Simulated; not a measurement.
# TiO+ (quartet): PBE, BLYP, r2SCAN, B97M-V, PBE0, B3LYP, wB97M-V, B2PLYP over vertical gaps between states, def2-QZVPP

How well do these functionals follow the top wave-function level for TiO+ (quartet) over vertical gaps between states?

The runs use an electronic-structure code, Gaussian basis; def2-QZVPP, all electrons in the functionals, frozen cores in the correlation of double hybrids and RPA.

To be run: PBE, BLYP, r2SCAN, B97M-V, PBE0, B3LYP, wB97M-V, B2PLYP, at charge 1, quartet; charge 1, doublet; charge 1, sextet.

## (1) What is computed

The geometry is a PBE0/def2-TZVP stationary point (not a proven minimum).

2 atoms, charge 1, spin multiplicity 4.

Atoms are counted from 1 here; the program's logs count them from 0.

Bond lengths: Ti1–O2 1.842 Å.

No dispersion term is added; B97M-V, wB97M-V hold VV10 nonlocal correlation. B3LYP takes the VWN-RPA correlation.

The geometry shown and the zero of energy belong to the point charge 1, quartet. The yardstick, UCCSD(T), and other wave-function levels (R restricted, U unrestricted, valence and pair active spaces) come from earlier runs.

## (2) PBE, charge 1, quartet

File in.yaml:

```yaml
crystal:
  periodic: [false, false, false]
  atoms:
    - {symbol: Ti, position_ang: [0.000000, 0.000000, 0.000000]}
    - {symbol: O, position_ang: [0.000000, 0.000000, 1.841600]}
basis:
  gaussian: {orbitals: "def2-QZVPP.json"}
total_charge: 1
magnetization: {spin_polarized: true, initial_magnetization: 3}
hamiltonian: {xc: {name: PBE}}
output: {orbitals: {seedname: orbitals}}
```

The run is started by

```bash
$ dft run in.yaml --threads 2 --pin off --events-out ev --progress --plain --max-ram 24576MiB --backend cuda --devices 0, --max-vram 18GiB
```

What it wrote:

```text
Functional definition: PBE
  name "PBE"
  cite "Perdew, Burke & Ernzerhof, Phys. Rev. Lett. 77, 3865 (1996) doi:10.1103/PhysRevLett.77.3865"
  parent pbe
  parameter kappa = 0.804
  parameter beta = 0.06672455060314922
  exchange = pbe_x(kappa = kappa, mu = beta*pi^2/3)
  correlation = pbe_c(beta = beta)
646 factors; their error is unknown
mean field evaluation 1: about -25126.9546 eV, gradient 6.9e1 eV
mean field evaluation 2: about -24907.1392 eV, gradient 1.6e2 eV
mean field evaluation 4: about -25138.1166 eV, gradient 4.5e1 eV
mean field evaluation 8: about -25144.7000 eV, gradient 1.8e0 eV
mean field evaluation 16: about -25144.7099 eV, gradient 2.2e-3 eV
mean field evaluation 32: about -25144.7220 eV, gradient 9.5e-5 eV
mean field evaluation 64: about -25143.5478 eV, gradient 2.9e-2 eV
mean field evaluation 96: about -25144.7099 eV, gradient 2.8e-6 eV
mean field evaluation 128: about -25144.5835 eV, gradient 1.5e-1 eV
mean field evaluation 160: about -25144.6029 eV, gradient 9.1e-1 eV
mean field evaluation 192: about -25144.5834 eV, gradient 4.5e-1 eV
mean field evaluation 224: about -25144.7012 eV, gradient 7.0e-1 eV
mean field evaluation 256: about -25144.7217 eV, gradient 8.4e-2 eV
mean field evaluation 288: about -25144.6897 eV, gradient 3.3e-1 eV
mean field evaluation 320: about -25143.4337 eV, gradient 1.3e1 eV
mean field evaluation 352: about -25144.3145 eV, gradient 1.2e0 eV
mean field evaluation 384: about -25144.6334 eV, gradient 5.2e-2 eV
mean field -25144.72200065 eV, -924.0514898190 hartree, gradient 6.3e-6 eV, S^2 3.752697; 29 other end points of the search recorded, 0 dependent functions left out
reference -25144.72204604 eV, -924.0514914871 hartree; 16, 13 occupied and 134, 137 virtual orbitals, 646 factors
Total energy: -25144.72204604 eV, -924.0514914871 hartree
```

Wall time 39 s (1 × H100 (card shared with other runs) with 2 threads of AMD EPYC 7R13, shared host); peak host memory 0.82 GiB.

From the report: ⟨S²⟩ of the determinant 3.753 (pure quartet: 3.75).

## (3) PBE, charge 1, doublet

in.yaml: that of step 2 with these lines changed.

```diff
@@ -8,3 +8,3 @@
 total_charge: 1
-magnetization: {spin_polarized: true, initial_magnetization: 3}
+magnetization: {spin_polarized: true, initial_magnetization: 1}
 hamiltonian: {xc: {name: PBE}}
```

Launched as before.

What it wrote, cut to the lines that bear on the results:

```text
Functional definition: PBE
  name "PBE"
  cite "Perdew, Burke & Ernzerhof, Phys. Rev. Lett. 77, 3865 (1996) doi:10.1103/PhysRevLett.77.3865"
  parent pbe
[...]
646 factors; their error is unknown
[...]
mean field -25147.17698150 eV, -924.1417087015 hartree, gradient 1.5e-5 eV, S^2 0.802796; 11 other end points of the search recorded, 0 dependent functions left out
reference -25147.17702029 eV, -924.1417101270 hartree; 15, 14 occupied and 135, 136 virtual orbitals, 646 factors
Total energy: -25147.17702029 eV, -924.1417101270 hartree
```

Wall time 12 s (1 × H100 (card shared with other runs) with 2 threads of AMD EPYC 7R13, shared host); peak host memory 0.8 GiB.

From the report: ⟨S²⟩ of the determinant 0.803 (pure doublet: 0.75).

From charge 1, quartet: -56.6 kcal/mol.

## (4) PBE, charge 1, sextet

in.yaml: that of step 3 with these lines changed.

```diff
@@ -8,3 +8,3 @@
 total_charge: 1
-magnetization: {spin_polarized: true, initial_magnetization: 1}
+magnetization: {spin_polarized: true, initial_magnetization: 5}
 hamiltonian: {xc: {name: PBE}}
```

Launched as before.

What it wrote, cut to the lines that bear on the results:

```text
Functional definition: PBE
  name "PBE"
  cite "Perdew, Burke & Ernzerhof, Phys. Rev. Lett. 77, 3865 (1996) doi:10.1103/PhysRevLett.77.3865"
  parent pbe
[...]
646 factors; their error is unknown
[...]
mean field -25140.29696211 eV, -923.8888726523 hartree, gradient 5.2e-6 eV, S^2 8.752709; 21 other end points of the search recorded, 0 dependent functions left out
reference -25140.29700753 eV, -923.8888743213 hartree; 17, 12 occupied and 133, 138 virtual orbitals, 646 factors
Total energy: -25140.29700753 eV, -923.8888743213 hartree
```

It took 11 s on 1 × H100 (card shared with other runs) with 2 threads of AMD EPYC 7R13, shared host; peak host memory 0.83 GiB.

From the report: ⟨S²⟩ of the determinant 8.753 (pure sextet: 8.75).

From charge 1, quartet: +102.0 kcal/mol.

## (5) BLYP, charge 1, quartet

in.yaml: that of step 4 with these lines changed.

```diff
@@ -8,4 +8,3 @@
 total_charge: 1
-magnetization: {spin_polarized: true, initial_magnetization: 5}
-hamiltonian: {xc: {name: PBE}}
-output: {orbitals: {seedname: orbitals}}
+magnetization: {spin_polarized: true, initial_magnetization: 3}
+hamiltonian: {xc: {name: BLYP}}
```

The command is unchanged.

What it wrote, cut to the lines that bear on the results:

```text
Functional definition: BLYP
  name "BLYP"
  cite "Becke, Phys. Rev. A 38, 3098 (1988) doi:10.1103/PhysRevA.38.3098"
  cite "Lee, Yang & Parr, Phys. Rev. B 37, 785 (1988) doi:10.1103/PhysRevB.37.785"
[...]
646 factors; their error is unknown
[...]
mean field -25153.67963468 eV, -924.3806767979 hartree, gradient 9.8e-6 eV, S^2 3.752423; 13 other end points of the search recorded, 0 dependent functions left out
reference -25153.67990663 eV, -924.3806867920 hartree; 16, 13 occupied and 134, 137 virtual orbitals, 646 factors
Total energy: -25153.67990663 eV, -924.3806867920 hartree
```

It took 12 s on 1 × H100 (card shared with other runs) with 2 threads of AMD EPYC 7R13, shared host; peak host memory 0.8 GiB.

From the report: ⟨S²⟩ of the determinant 3.752 (pure quartet: 3.75).

## (6) BLYP, charge 1, doublet

in.yaml: that of step 5 with these lines changed.

```diff
@@ -8,3 +8,3 @@
 total_charge: 1
-magnetization: {spin_polarized: true, initial_magnetization: 3}
+magnetization: {spin_polarized: true, initial_magnetization: 1}
 hamiltonian: {xc: {name: BLYP}}
```

Launched as before.

What it wrote, cut to the lines that bear on the results:

```text
Functional definition: BLYP
  name "BLYP"
  cite "Becke, Phys. Rev. A 38, 3098 (1988) doi:10.1103/PhysRevA.38.3098"
  cite "Lee, Yang & Parr, Phys. Rev. B 37, 785 (1988) doi:10.1103/PhysRevB.37.785"
[...]
646 factors; their error is unknown
[...]
mean field -25156.14518567 eV, -924.4712841257 hartree, gradient 2.0e-5 eV, S^2 0.792502; 9 other end points of the search recorded, 0 dependent functions left out
reference -25156.14545326 eV, -924.4712939596 hartree; 15, 14 occupied and 135, 136 virtual orbitals, 646 factors
Total energy: -25156.14545326 eV, -924.4712939596 hartree
```

Wall time 12 s (1 × H100 (card shared with other runs) with 2 threads of AMD EPYC 7R13, shared host); peak host memory 0.8 GiB.

From the report: ⟨S²⟩ of the determinant 0.793 (pure doublet: 0.75).

From charge 1, quartet: -56.9 kcal/mol.

## (7) BLYP, charge 1, sextet

in.yaml: that of step 6 with these lines changed.

```diff
@@ -8,3 +8,3 @@
 total_charge: 1
-magnetization: {spin_polarized: true, initial_magnetization: 1}
+magnetization: {spin_polarized: true, initial_magnetization: 5}
 hamiltonian: {xc: {name: BLYP}}
```

Same command.

What it wrote, cut to the lines that bear on the results:

```text
Functional definition: BLYP
  name "BLYP"
  cite "Becke, Phys. Rev. A 38, 3098 (1988) doi:10.1103/PhysRevA.38.3098"
  cite "Lee, Yang & Parr, Phys. Rev. B 37, 785 (1988) doi:10.1103/PhysRevB.37.785"
[...]
646 factors; their error is unknown
[...]
mean field -25149.19272330 eV, -924.2157858463 hartree, gradient 8.7e-6 eV, S^2 8.752769; 22 other end points of the search recorded, 0 dependent functions left out
reference -25149.19298708 eV, -924.2157955399 hartree; 17, 12 occupied and 133, 138 virtual orbitals, 646 factors
Total energy: -25149.19298708 eV, -924.2157955399 hartree
```

It took 9.5 s on 1 × H100 (card shared with other runs) with 2 threads of AMD EPYC 7R13, shared host; peak host memory 0.82 GiB.

From the report: ⟨S²⟩ of the determinant 8.753 (pure sextet: 8.75).

From charge 1, quartet: +103.5 kcal/mol.

## (8) r2SCAN, charge 1, quartet

in.yaml: that of step 7 with these lines changed.

```diff
@@ -8,3 +8,3 @@
 total_charge: 1
-magnetization: {spin_polarized: true, initial_magnetization: 5}
-hamiltonian: {xc: {name: BLYP}}
+magnetization: {spin_polarized: true, initial_magnetization: 3}
+hamiltonian: {xc: {name: r2SCAN}}
```

Same command.

What it wrote, cut to the lines that bear on the results:

```text
Functional definition: r2SCAN
  name "r2SCAN"
  cite "Furness, Kaplan, Ning, Perdew & Sun, J. Phys. Chem. Lett. 11, 8208 (2020) doi:10.1021/acs.jpclett.0c02405"
  cite "Furness, Kaplan, Ning, Perdew & Sun, J. Phys. Chem. Lett. 11, 9248 (2020) doi:10.1021/acs.jpclett.0c03077"
  parent r2scan
[...]
646 factors; their error is unknown
[...]
mean field -25151.22376258 eV, -924.2904251632 hartree, gradient 6.6e-6 eV, S^2 3.755459; 32 other end points of the search recorded, 0 dependent functions left out
reference -25151.22377678 eV, -924.2904256847 hartree; 16, 13 occupied and 134, 137 virtual orbitals, 646 factors
Total energy: -25151.22377678 eV, -924.2904256847 hartree
```

Run time: 42 s. Hardware: 1 × H100 (card shared with other runs) with 2 threads of AMD EPYC 7R13, shared host; peak host memory 0.84 GiB.

From the report: ⟨S²⟩ of the determinant 3.755 (pure quartet: 3.75).

## (9) r2SCAN, charge 1, doublet

in.yaml: that of step 8 with these lines changed.

```diff
@@ -8,3 +8,3 @@
 total_charge: 1
-magnetization: {spin_polarized: true, initial_magnetization: 3}
+magnetization: {spin_polarized: true, initial_magnetization: 1}
 hamiltonian: {xc: {name: r2SCAN}}
```

The command is unchanged.

What it wrote, cut to the lines that bear on the results:

```text
Functional definition: r2SCAN
  name "r2SCAN"
  cite "Furness, Kaplan, Ning, Perdew & Sun, J. Phys. Chem. Lett. 11, 8208 (2020) doi:10.1021/acs.jpclett.0c02405"
  cite "Furness, Kaplan, Ning, Perdew & Sun, J. Phys. Chem. Lett. 11, 9248 (2020) doi:10.1021/acs.jpclett.0c03077"
  parent r2scan
[...]
646 factors; their error is unknown
[...]
mean field -25153.18749959 eV, -924.3625911672 hartree, gradient 4.0e-5 eV, S^2 0.917343; 12 other end points of the search recorded, 0 dependent functions left out
reference -25153.18751223 eV, -924.3625916316 hartree; 15, 14 occupied and 135, 136 virtual orbitals, 646 factors
Total energy: -25153.18751223 eV, -924.3625916316 hartree
```

Run time: 13 s. Hardware: 1 × H100 (card shared with other runs) with 2 threads of AMD EPYC 7R13, shared host; peak host memory 0.84 GiB.

From the report: ⟨S²⟩ of the determinant 0.917 (pure doublet: 0.75).

From charge 1, quartet: -45.3 kcal/mol.

## (10) r2SCAN, charge 1, sextet

in.yaml: that of step 9 with these lines changed.

```diff
@@ -8,3 +8,3 @@
 total_charge: 1
-magnetization: {spin_polarized: true, initial_magnetization: 1}
+magnetization: {spin_polarized: true, initial_magnetization: 5}
 hamiltonian: {xc: {name: r2SCAN}}
```

Launched as before.

What it wrote, cut to the lines that bear on the results:

```text
Functional definition: r2SCAN
  name "r2SCAN"
  cite "Furness, Kaplan, Ning, Perdew & Sun, J. Phys. Chem. Lett. 11, 8208 (2020) doi:10.1021/acs.jpclett.0c02405"
  cite "Furness, Kaplan, Ning, Perdew & Sun, J. Phys. Chem. Lett. 11, 9248 (2020) doi:10.1021/acs.jpclett.0c03077"
  parent r2scan
[...]
646 factors; their error is unknown
[...]
mean field -25147.14867161 eV, -924.1406683320 hartree, gradient 1.1e-5 eV, S^2 8.755474; 20 other end points of the search recorded, 0 dependent functions left out
reference -25147.14868790 eV, -924.1406689308 hartree; 17, 12 occupied and 133, 138 virtual orbitals, 646 factors
Total energy: -25147.14868790 eV, -924.1406689308 hartree
```

Wall time 12 s (1 × H100 (card shared with other runs) with 2 threads of AMD EPYC 7R13, shared host); peak host memory 0.84 GiB.

From the report: ⟨S²⟩ of the determinant 8.755 (pure sextet: 8.75).

From charge 1, quartet: +94.0 kcal/mol.

## (11) B97M-V, charge 1, quartet

in.yaml: that of step 10 with these lines changed.

```diff
@@ -8,3 +8,3 @@
 total_charge: 1
-magnetization: {spin_polarized: true, initial_magnetization: 5}
-hamiltonian: {xc: {name: r2SCAN}}
+magnetization: {spin_polarized: true, initial_magnetization: 3}
+hamiltonian: {xc: {name: B97M-V}}
```

Launched as before.

What it wrote, cut to the lines that bear on the results:

```text
Functional definition: B97M-V
  name "B97M-V"
  cite "Mardirossian & Head-Gordon, J. Chem. Phys. 142, 074111 (2015) doi:10.1063/1.4907719"
  cite "Becke, J. Chem. Phys. 107, 8554 (1997) doi:10.1063/1.475007"
  cite "Vydrov & Van Voorhis, J. Chem. Phys. 133, 244103 (2010) doi:10.1063/1.3521275"
  # Of w^i u^j: cxij and so on, Table III.
[...]
  gx(w, u) = cx00 + cx01*u + cx02*u^2 + (cx10 + cx11*u)*w
  gss(w, u) = css00 + css02*u^2 + css10*w + (css32*w^3 + css42*w^4)*u^2
  gos(w, u) = cos00 + cos01*u + cos03*u^3 + cos10*w + cos32*w^3*u^2
[...]
      + integral(e_c_pw_mod_opposite_spin*gos(b97_w_opposite, b97_u_opposite)) + vv10(b, c)
646 factors; their error is unknown
[...]
mean field -25146.51057793 eV, -924.1172188220 hartree, gradient 1.5e-6 eV, S^2 3.754695; 13 other end points of the search recorded, 0 dependent functions left out
reference -25146.51063358 eV, -924.1172208670 hartree; 16, 13 occupied and 134, 137 virtual orbitals, 646 factors
Total energy: -25146.51063358 eV, -924.1172208670 hartree
```

Wall time 36 s (1 × H100 (card shared with other runs) with 2 threads of AMD EPYC 7R13, shared host); peak host memory 0.93 GiB.

From the report: ⟨S²⟩ of the determinant 3.755 (pure quartet: 3.75).

## (12) B97M-V, charge 1, doublet

in.yaml: that of step 11 with these lines changed.

```diff
@@ -8,3 +8,3 @@
 total_charge: 1
-magnetization: {spin_polarized: true, initial_magnetization: 3}
+magnetization: {spin_polarized: true, initial_magnetization: 1}
 hamiltonian: {xc: {name: B97M-V}}
```

The command is unchanged.

What it wrote, cut to the lines that bear on the results:

```text
Functional definition: B97M-V
  name "B97M-V"
  cite "Mardirossian & Head-Gordon, J. Chem. Phys. 142, 074111 (2015) doi:10.1063/1.4907719"
  cite "Becke, J. Chem. Phys. 107, 8554 (1997) doi:10.1063/1.475007"
  cite "Vydrov & Van Voorhis, J. Chem. Phys. 133, 244103 (2010) doi:10.1063/1.3521275"
  # Of w^i u^j: cxij and so on, Table III.
[...]
  gx(w, u) = cx00 + cx01*u + cx02*u^2 + (cx10 + cx11*u)*w
  gss(w, u) = css00 + css02*u^2 + css10*w + (css32*w^3 + css42*w^4)*u^2
  gos(w, u) = cos00 + cos01*u + cos03*u^3 + cos10*w + cos32*w^3*u^2
[...]
      + integral(e_c_pw_mod_opposite_spin*gos(b97_w_opposite, b97_u_opposite)) + vv10(b, c)
646 factors; their error is unknown
[...]
mean field -25148.34893915 eV, -924.1847773506 hartree, gradient 1.4e-5 eV, S^2 0.925670; 8 other end points of the search recorded, 0 dependent functions left out
reference -25148.34899207 eV, -924.1847792953 hartree; 15, 14 occupied and 135, 136 virtual orbitals, 646 factors
Total energy: -25148.34899207 eV, -924.1847792953 hartree
```

Wall time 11 s (1 × H100 (card shared with other runs) with 2 threads of AMD EPYC 7R13, shared host); peak host memory 0.89 GiB.

From the report: ⟨S²⟩ of the determinant 0.926 (pure doublet: 0.75).

From charge 1, quartet: -42.4 kcal/mol.

## (13) B97M-V, charge 1, sextet

in.yaml: that of step 12 with these lines changed.

```diff
@@ -8,3 +8,3 @@
 total_charge: 1
-magnetization: {spin_polarized: true, initial_magnetization: 1}
+magnetization: {spin_polarized: true, initial_magnetization: 5}
 hamiltonian: {xc: {name: B97M-V}}
```

Same command.

What it wrote, cut to the lines that bear on the results:

```text
Functional definition: B97M-V
  name "B97M-V"
  cite "Mardirossian & Head-Gordon, J. Chem. Phys. 142, 074111 (2015) doi:10.1063/1.4907719"
  cite "Becke, J. Chem. Phys. 107, 8554 (1997) doi:10.1063/1.475007"
  cite "Vydrov & Van Voorhis, J. Chem. Phys. 133, 244103 (2010) doi:10.1063/1.3521275"
  # Of w^i u^j: cxij and so on, Table III.
[...]
  gx(w, u) = cx00 + cx01*u + cx02*u^2 + (cx10 + cx11*u)*w
  gss(w, u) = css00 + css02*u^2 + css10*w + (css32*w^3 + css42*w^4)*u^2
  gos(w, u) = cos00 + cos01*u + cos03*u^3 + cos10*w + cos32*w^3*u^2
[...]
      + integral(e_c_pw_mod_opposite_spin*gos(b97_w_opposite, b97_u_opposite)) + vv10(b, c)
646 factors; their error is unknown
[...]
mean field -25142.50779969 eV, -923.9701194346 hartree, gradient 9.1e-6 eV, S^2 8.755539; 26 other end points of the search recorded, 0 dependent functions left out
reference -25142.50786093 eV, -923.9701216854 hartree; 17, 12 occupied and 133, 138 virtual orbitals, 646 factors
Total energy: -25142.50786093 eV, -923.9701216854 hartree
```

Run time: 15 s. Hardware: 1 × H100 (card shared with other runs) with 2 threads of AMD EPYC 7R13, shared host; peak host memory 0.91 GiB.

From the report: ⟨S²⟩ of the determinant 8.756 (pure sextet: 8.75).

From charge 1, quartet: +92.3 kcal/mol.

## (14) PBE0, charge 1, quartet

in.yaml: that of step 13 with these lines changed.

```diff
@@ -8,3 +8,4 @@
 total_charge: 1
-magnetization: {spin_polarized: true, initial_magnetization: 5}
-hamiltonian: {xc: {name: B97M-V}}
+magnetization: {spin_polarized: true, initial_magnetization: 3}
+hamiltonian: {xc: {name: PBE0}}
+output: {orbitals: {seedname: orbitals}}
```

Launched as before.

What it wrote, cut to the lines that bear on the results:

```text
Functional definition: PBE0
  name "PBE0"
  cite "Adamo & Barone, J. Chem. Phys. 110, 6158 (1999) doi:10.1063/1.478522"
  cite "Perdew, Burke & Ernzerhof, Phys. Rev. Lett. 77, 3865 (1996) doi:10.1103/PhysRevLett.77.3865"
  parent pbe
[...]
725 factors; their error is unknown
[...]
mean field -25145.45307976 eV, -924.0783564809 hartree, gradient 8.5e-6 eV, S^2 3.753320; 9 other end points of the search recorded, 0 dependent functions left out
reference -25145.45310834 eV, -924.0783575311 hartree; 16, 13 occupied and 134, 137 virtual orbitals, 725 factors
Total energy: -25145.45310834 eV, -924.0783575311 hartree
```

Wall time 6 s (1 × H100 (card shared with other runs) with 2 threads of AMD EPYC 7R13, shared host); peak host memory 0.82 GiB.

From the report: ⟨S²⟩ of the determinant 3.753 (pure quartet: 3.75).

## (15) PBE0, charge 1, doublet

in.yaml: that of step 14 with these lines changed.

```diff
@@ -8,3 +8,3 @@
 total_charge: 1
-magnetization: {spin_polarized: true, initial_magnetization: 3}
+magnetization: {spin_polarized: true, initial_magnetization: 1}
 hamiltonian: {xc: {name: PBE0}}
```

Same command.

What it wrote, cut to the lines that bear on the results:

```text
Functional definition: PBE0
  name "PBE0"
  cite "Adamo & Barone, J. Chem. Phys. 110, 6158 (1999) doi:10.1063/1.478522"
  cite "Perdew, Burke & Ernzerhof, Phys. Rev. Lett. 77, 3865 (1996) doi:10.1103/PhysRevLett.77.3865"
  parent pbe
[...]
725 factors; their error is unknown
[...]
mean field -25146.97968266 eV, -924.1344581027 hartree, gradient 3.1e-5 eV, S^2 0.976004; 8 other end points of the search recorded, 0 dependent functions left out
reference -25146.97971085 eV, -924.1344591388 hartree; 15, 14 occupied and 135, 136 virtual orbitals, 725 factors
Total energy: -25146.97971085 eV, -924.1344591388 hartree
```

It took 6.5 s on 1 × H100 (card shared with other runs) with 2 threads of AMD EPYC 7R13, shared host; peak host memory 0.83 GiB.

From the report: ⟨S²⟩ of the determinant 0.976 (pure doublet: 0.75).

From charge 1, quartet: -35.2 kcal/mol.

## (16) PBE0, charge 1, sextet

in.yaml: that of step 15 with these lines changed.

```diff
@@ -8,3 +8,3 @@
 total_charge: 1
-magnetization: {spin_polarized: true, initial_magnetization: 1}
+magnetization: {spin_polarized: true, initial_magnetization: 5}
 hamiltonian: {xc: {name: PBE0}}
```

Launched as before.

What it wrote, cut to the lines that bear on the results:

```text
Functional definition: PBE0
  name "PBE0"
  cite "Adamo & Barone, J. Chem. Phys. 110, 6158 (1999) doi:10.1063/1.478522"
  cite "Perdew, Burke & Ernzerhof, Phys. Rev. Lett. 77, 3865 (1996) doi:10.1103/PhysRevLett.77.3865"
  parent pbe
[...]
725 factors; their error is unknown
[...]
mean field -25141.45080042 eV, -923.9312754279 hartree, gradient 5.5e-6 eV, S^2 8.753696; 9 other end points of the search recorded, 0 dependent functions left out
reference -25141.45083360 eV, -923.9312766473 hartree; 17, 12 occupied and 133, 138 virtual orbitals, 725 factors
Total energy: -25141.45083360 eV, -923.9312766473 hartree
```

It took 5.5 s on 1 × H100 (card shared with other runs) with 2 threads of AMD EPYC 7R13, shared host; peak host memory 0.82 GiB.

From the report: ⟨S²⟩ of the determinant 8.754 (pure sextet: 8.75).

From charge 1, quartet: +92.3 kcal/mol.

(Part 1 of 2 ends here.)
